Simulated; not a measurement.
# The antimony atom (quartet): density functionals in def2-SVP

What do functionals of several rungs give for the antimony atom (quartet)?

Method: def2-SVP, all electrons in the functionals, frozen cores in the correlation of double hybrids and RPA; program: unnamed code, Gaussian basis.

The runs, in order: SPW92, PBE, BLYP, revPBE, r2SCAN, B97M-V, PBE0, B3LYP, r2SCANh, r2SCAN0, BHLYP, CAM-B3LYP, wB97X-V, wB97M-V, HSE06, B2PLYP, PBE-QIDH, RPA-PBE.

**1. The atom**

A free atom, in its lowest state of this spin that the program finds. No spin-orbit coupling is included. Elements past krypton take def2 core potentials.

1 atom, charge 0, spin multiplicity 4.

No dispersion term is added; B97M-V, wB97X-V, wB97M-V hold VV10 nonlocal correlation. B3LYP takes the VWN-RPA correlation. HSE06 is the plane-wave form.

**2. SPW92 (unrestricted)**

Contents of in.yaml:

```yaml
crystal:
  periodic: [false, false, false]
  atoms:
    - {symbol: Sb, position_ang: [0.000000, 0.000000, 0.000000]}
basis:
  gaussian: {orbitals: def2-SVP}
magnetization: {spin_polarized: true, initial_magnetization: 3}
hamiltonian: {xc: {name: SPW92}}
```

Started as:

```console
$ dft run in.yaml --threads 1 --pin off --events-out ev --progress --plain --max-ram 2393MiB
```

Standard output:

```text
Functional definition: SPW92
  name "SPW92"
  cite "Dirac, Proc. Camb. Phil. Soc. 26, 376 (1930) doi:10.1017/S0305004100016108"
  cite "Slater, Phys. Rev. 81, 385 (1951) doi:10.1103/PhysRev.81.385"
  cite "Perdew & Wang, Phys. Rev. B 45, 13244 (1992) doi:10.1103/PhysRevB.45.13244"
  exchange = slater_x
  correlation = pw_c
153 factors; integrals over basis functions are off by at most 4.9e-5 eV
mean field evaluation 1: about -6525.8434 eV, gradient 2.1e0 eV
mean field evaluation 2: about -6525.8778 eV, gradient 1.3e0 eV
mean field evaluation 4: about -6525.8880 eV, gradient 3.1e-1 eV
mean field evaluation 8: about -6525.8882 eV, gradient 1.4e-6 eV
mean field -6525.88817851 eV, -239.8219671542 hartree, gradient 1.4e-6 eV, S^2 3.750429; 0 other end points of the search recorded, 0 dependent functions left out
reference -6525.88819698 eV, -239.8219678331 hartree; 13, 10 occupied and 13, 16 virtual orbitals, 153 factors
Total energy: -6525.88819698 eV, -239.8219678331 hartree
```

It took 0.15 s on 1 thread of Intel Xeon 6975P-C, shared host.

From the report: ⟨S²⟩ of the determinant 3.750 (pure quartet: 3.75).

**3. PBE (unrestricted)**

in.yaml: that of step 2 with these lines changed.

```diff
@@ -7,2 +7,3 @@
 magnetization: {spin_polarized: true, initial_magnetization: 3}
-hamiltonian: {xc: {name: SPW92}}
+hamiltonian: {xc: {name: PBE}}
+output: {orbitals: {seedname: orbitals}}
```

Same command.

Standard output:

```text
Functional definition: PBE
  name "PBE"
  cite "Perdew, Burke & Ernzerhof, Phys. Rev. Lett. 77, 3865 (1996) doi:10.1103/PhysRevLett.77.3865"
  parent pbe
  parameter kappa = 0.804
  parameter beta = 0.06672455060314922
  exchange = pbe_x(kappa = kappa, mu = beta*pi^2/3)
  correlation = pbe_c(beta = beta)
153 factors; integrals over basis functions are off by at most 4.9e-5 eV
mean field evaluation 1: about -6536.1788 eV, gradient 2.0e0 eV
mean field evaluation 2: about -6536.2094 eV, gradient 1.5e0 eV
mean field evaluation 4: about -6536.2215 eV, gradient 1.2e-1 eV
mean field evaluation 8: about -6536.2215 eV, gradient 1.2e-4 eV
mean field -6536.22153043 eV, -240.2017108331 hartree, gradient 3.5e-6 eV, S^2 3.750696; 0 other end points of the search recorded, 0 dependent functions left out
reference -6536.22155451 eV, -240.2017117183 hartree; 13, 10 occupied and 13, 16 virtual orbitals, 153 factors
Total energy: -6536.22155451 eV, -240.2017117183 hartree
```

It took 0.21 s on 1 thread of Intel Xeon 6975P-C, shared host.

From the report: ⟨S²⟩ of the determinant 3.751 (pure quartet: 3.75).

**4. BLYP (unrestricted)**

in.yaml: that of step 3 with these lines changed.

```diff
@@ -7,3 +7,2 @@
 magnetization: {spin_polarized: true, initial_magnetization: 3}
-hamiltonian: {xc: {name: PBE}}
-output: {orbitals: {seedname: orbitals}}
+hamiltonian: {xc: {name: BLYP}}
```

The command is unchanged.

Standard output:

```text
Functional definition: BLYP
  name "BLYP"
  cite "Becke, Phys. Rev. A 38, 3098 (1988) doi:10.1103/PhysRevA.38.3098"
  cite "Lee, Yang & Parr, Phys. Rev. B 37, 785 (1988) doi:10.1103/PhysRevB.37.785"
  parameter beta = 0.0042
  parameter a = 0.04918
  parameter b = 0.132
  parameter c = 0.2533
  parameter d = 0.349
  exchange = b88_x(beta = beta)
  correlation = lyp_c(a = a, b = b, c = c, d = d)
153 factors; integrals over basis functions are off by at most 4.9e-5 eV
mean field evaluation 1: about -6534.9410 eV, gradient 2.2e0 eV
mean field evaluation 2: about -6534.9788 eV, gradient 1.8e0 eV
mean field evaluation 4: about -6534.9966 eV, gradient 1.5e-1 eV
mean field evaluation 8: about -6534.9966 eV, gradient 1.2e-4 eV
mean field -6534.99661228 eV, -240.1566959214 hartree, gradient 1.5e-6 eV, S^2 3.750340; 0 other end points of the search recorded, 0 dependent functions left out
reference -6534.99681421 eV, -240.1567033423 hartree; 13, 10 occupied and 13, 16 virtual orbitals, 153 factors
Total energy: -6534.99681421 eV, -240.1567033423 hartree
```

It took 0.21 s on 1 thread of Intel Xeon 6975P-C, shared host.

From the report: ⟨S²⟩ of the determinant 3.750 (pure quartet: 3.75).

**5. revPBE (unrestricted)**

in.yaml: that of step 4 with these lines changed.

```diff
@@ -7,2 +7,2 @@
 magnetization: {spin_polarized: true, initial_magnetization: 3}
-hamiltonian: {xc: {name: BLYP}}
+hamiltonian: {xc: {name: revPBE}}
```

Launched as before.

Standard output:

```text
Functional definition: revPBE
  name "revPBE"
  cite "Zhang & Yang, Phys. Rev. Lett. 80, 890 (1998) doi:10.1103/PhysRevLett.80.890"
  cite "Perdew, Burke & Ernzerhof, Phys. Rev. Lett. 77, 3865 (1996) doi:10.1103/PhysRevLett.77.3865"
  parameter kappa = 1.245
  parameter beta = 0.06672455060314922
  exchange = pbe_x(kappa = kappa, mu = beta*pi^2/3)
  correlation = pbe_c(beta = beta)
153 factors; integrals over basis functions are off by at most 4.9e-5 eV
mean field evaluation 1: about -6537.7220 eV, gradient 2.0e0 eV
mean field evaluation 2: about -6537.7520 eV, gradient 1.6e0 eV
mean field evaluation 4: about -6537.7639 eV, gradient 1.0e-1 eV
mean field evaluation 8: about -6537.7639 eV, gradient 1.1e-4 eV
mean field -6537.76393575 eV, -240.2583931832 hartree, gradient 3.7e-6 eV, S^2 3.750776; 0 other end points of the search recorded, 0 dependent functions left out
reference -6537.76396566 eV, -240.2583942824 hartree; 13, 10 occupied and 13, 16 virtual orbitals, 153 factors
Total energy: -6537.76396566 eV, -240.2583942824 hartree
```

It took 0.21 s on 1 thread of Intel Xeon 6975P-C, shared host.

From the report: ⟨S²⟩ of the determinant 3.751 (pure quartet: 3.75).

**6. r2SCAN (unrestricted)**

in.yaml: that of step 5 with these lines changed.

```diff
@@ -7,2 +7,2 @@
 magnetization: {spin_polarized: true, initial_magnetization: 3}
-hamiltonian: {xc: {name: revPBE}}
+hamiltonian: {xc: {name: r2SCAN}}
```

Same command.

Standard output:

```text
Functional definition: r2SCAN
  name "r2SCAN"
  cite "Furness, Kaplan, Ning, Perdew & Sun, J. Phys. Chem. Lett. 11, 8208 (2020) doi:10.1021/acs.jpclett.0c02405"
  cite "Furness, Kaplan, Ning, Perdew & Sun, J. Phys. Chem. Lett. 11, 9248 (2020) doi:10.1021/acs.jpclett.0c03077"
  parent r2scan
  parameter k0 = 0.174
  parameter k1 = 0.065
  parameter a1 = 4.9479
  exchange = r2scan_x(k0 = k0, k1 = k1, a1 = a1)
  correlation = r2scan_c
153 factors; integrals over basis functions are off by at most 4.9e-5 eV
mean field evaluation 1: about -6538.9918 eV, gradient 2.2e0 eV
mean field evaluation 2: about -6539.0293 eV, gradient 1.5e0 eV
mean field evaluation 4: about -6539.0388 eV, gradient 1.4e-1 eV
mean field evaluation 8: about -6539.0390 eV, gradient 2.3e-5 eV
mean field -6539.03902898 eV, -240.3052519950 hartree, gradient 2.3e-5 eV, S^2 3.751794; 0 other end points of the search recorded, 0 dependent functions left out
reference -6539.03903683 eV, -240.3052522835 hartree; 13, 10 occupied and 13, 16 virtual orbitals, 153 factors
Total energy: -6539.03903683 eV, -240.3052522835 hartree
```

Run time: 0.45 s. Hardware: 1 thread of Intel Xeon 6975P-C, shared host.

From the report: ⟨S²⟩ of the determinant 3.752 (pure quartet: 3.75).

**7. B97M-V (unrestricted)**

in.yaml: that of step 6 with these lines changed.

```diff
@@ -7,2 +7,2 @@
 magnetization: {spin_polarized: true, initial_magnetization: 3}
-hamiltonian: {xc: {name: r2SCAN}}
+hamiltonian: {xc: {name: B97M-V}}
```

The command is unchanged.

Standard output, cut to the lines that bear on the results:

```text
Functional definition: B97M-V
  name "B97M-V"
  cite "Mardirossian & Head-Gordon, J. Chem. Phys. 142, 074111 (2015) doi:10.1063/1.4907719"
  cite "Becke, J. Chem. Phys. 107, 8554 (1997) doi:10.1063/1.475007"
  cite "Vydrov & Van Voorhis, J. Chem. Phys. 133, 244103 (2010) doi:10.1063/1.3521275"
  # Of w^i u^j: cxij and so on, Table III.
[...]
  gx(w, u) = cx00 + cx01*u + cx02*u^2 + (cx10 + cx11*u)*w
  gss(w, u) = css00 + css02*u^2 + css10*w + (css32*w^3 + css42*w^4)*u^2
  gos(w, u) = cos00 + cos01*u + cos03*u^3 + cos10*w + cos32*w^3*u^2
[...]
      + integral(e_c_pw_mod_opposite_spin*gos(b97_w_opposite, b97_u_opposite)) + vv10(b, c)
153 factors; integrals over basis functions are off by at most 4.9e-5 eV
[...]
mean field -6536.18422146 eV, -240.2003397538 hartree, gradient 4.9e-5 eV, S^2 3.750846; 0 other end points of the search recorded, 0 dependent functions left out
reference -6536.18425361 eV, -240.2003409353 hartree; 13, 10 occupied and 13, 16 virtual orbitals, 153 factors
Total energy: -6536.18425361 eV, -240.2003409353 hartree
```

It took 0.66 s on 1 thread of Intel Xeon 6975P-C, shared host.

From the report: ⟨S²⟩ of the determinant 3.751 (pure quartet: 3.75).

**8. PBE0 (unrestricted)**

in.yaml: that of step 7 with these lines changed.

```diff
@@ -7,2 +7,3 @@
 magnetization: {spin_polarized: true, initial_magnetization: 3}
-hamiltonian: {xc: {name: B97M-V}}
+hamiltonian: {xc: {name: PBE0}}
+output: {orbitals: {seedname: orbitals}}
```

Same command.

Standard output:

```text
Functional definition: PBE0
  name "PBE0"
  cite "Adamo & Barone, J. Chem. Phys. 110, 6158 (1999) doi:10.1063/1.478522"
  cite "Perdew, Burke & Ernzerhof, Phys. Rev. Lett. 77, 3865 (1996) doi:10.1103/PhysRevLett.77.3865"
  parent pbe
  parameter a = 0.25
  parameter kappa = 0.804
  parameter beta = 0.06672455060314922
  exchange = (1 - a)*pbe_x(kappa = kappa, mu = beta*pi^2/3) + a*exact_x
  correlation = pbe_c(beta = beta)
153 factors; integrals over basis functions are off by at most 4.9e-5 eV
mean field evaluation 1: about -6536.6413 eV, gradient 1.8e0 eV
mean field evaluation 2: about -6536.6648 eV, gradient 1.0e0 eV
mean field evaluation 4: about -6536.6692 eV, gradient 7.3e-2 eV
mean field evaluation 8: about -6536.6692 eV, gradient 8.1e-6 eV
mean field -6536.66923270 eV, -240.2181635883 hartree, gradient 8.0e-6 eV, S^2 3.750977; 0 other end points of the search recorded, 0 dependent functions left out
reference -6536.66925067 eV, -240.2181642487 hartree; 13, 10 occupied and 13, 16 virtual orbitals, 153 factors
Total energy: -6536.66925067 eV, -240.2181642487 hartree
```

It took 0.24 s on 1 thread of Intel Xeon 6975P-C, shared host.

From the report: ⟨S²⟩ of the determinant 3.751 (pure quartet: 3.75).

**9. B3LYP (unrestricted)**

in.yaml: that of step 8 with these lines changed.

```diff
@@ -7,3 +7,2 @@
 magnetization: {spin_polarized: true, initial_magnetization: 3}
-hamiltonian: {xc: {name: PBE0}}
-output: {orbitals: {seedname: orbitals}}
+hamiltonian: {xc: {name: B3LYP}}
```

Launched as before.

Standard output, cut to the lines that bear on the results:

```text
Functional definition: B3LYP
  name "B3LYP"
  cite "Stephens, Devlin, Chabalowski & Frisch, J. Phys. Chem. 98, 11623 (1994) doi:10.1021/j100096a001"
  cite "Becke, Phys. Rev. A 38, 3098 (1988) doi:10.1103/PhysRevA.38.3098"
  cite "Lee, Yang & Parr, Phys. Rev. B 37, 785 (1988) doi:10.1103/PhysRevB.37.785"
  cite "Vosko, Wilk & Nusair, Can. J. Phys. 58, 1200 (1980) doi:10.1139/p80-159"
[...]
153 factors; integrals over basis functions are off by at most 4.9e-5 eV
[...]
mean field -6538.57341750 eV, -240.2881410890 hartree, gradient 5.9e-6 eV, S^2 3.750495; 0 other end points of the search recorded, 0 dependent functions left out
reference -6538.57356670 eV, -240.2881465717 hartree; 13, 10 occupied and 13, 16 virtual orbitals, 153 factors
Total energy: -6538.57356670 eV, -240.2881465717 hartree
```

Wall time 0.24 s (1 thread of Intel Xeon 6975P-C, shared host).

From the report: ⟨S²⟩ of the determinant 3.750 (pure quartet: 3.75).

**10. r2SCANh (unrestricted)**

in.yaml: that of step 9 with these lines changed.

```diff
@@ -7,2 +7,2 @@
 magnetization: {spin_polarized: true, initial_magnetization: 3}
-hamiltonian: {xc: {name: B3LYP}}
+hamiltonian: {xc: {name: r2SCANh}}
```

Same command.

Standard output, cut to the lines that bear on the results:

```text
Functional definition: r2SCANh
  name "r2SCANh"
  cite "Bursch, Neugebauer, Ehlert & Grimme, J. Chem. Phys. 156, 134105 (2022) doi:10.1063/5.0086040"
  cite "Furness, Kaplan, Ning, Perdew & Sun, J. Phys. Chem. Lett. 11, 8208 (2020) doi:10.1021/acs.jpclett.0c02405"
  cite "Furness, Kaplan, Ning, Perdew & Sun, J. Phys. Chem. Lett. 11, 9248 (2020) doi:10.1021/acs.jpclett.0c03077"
  parent r2scan
[...]
153 factors; integrals over basis functions are off by at most 4.9e-5 eV
[...]
mean field -6538.75638393 eV, -240.2948649813 hartree, gradient 1.4e-5 eV, S^2 3.751740; 0 other end points of the search recorded, 0 dependent functions left out
reference -6538.75639110 eV, -240.2948652445 hartree; 13, 10 occupied and 13, 16 virtual orbitals, 153 factors
Total energy: -6538.75639110 eV, -240.2948652445 hartree
```

It took 0.54 s on 1 thread of Intel Xeon 6975P-C, shared host.

From the report: ⟨S²⟩ of the determinant 3.752 (pure quartet: 3.75).

(Part 1 of 2 ends here.)
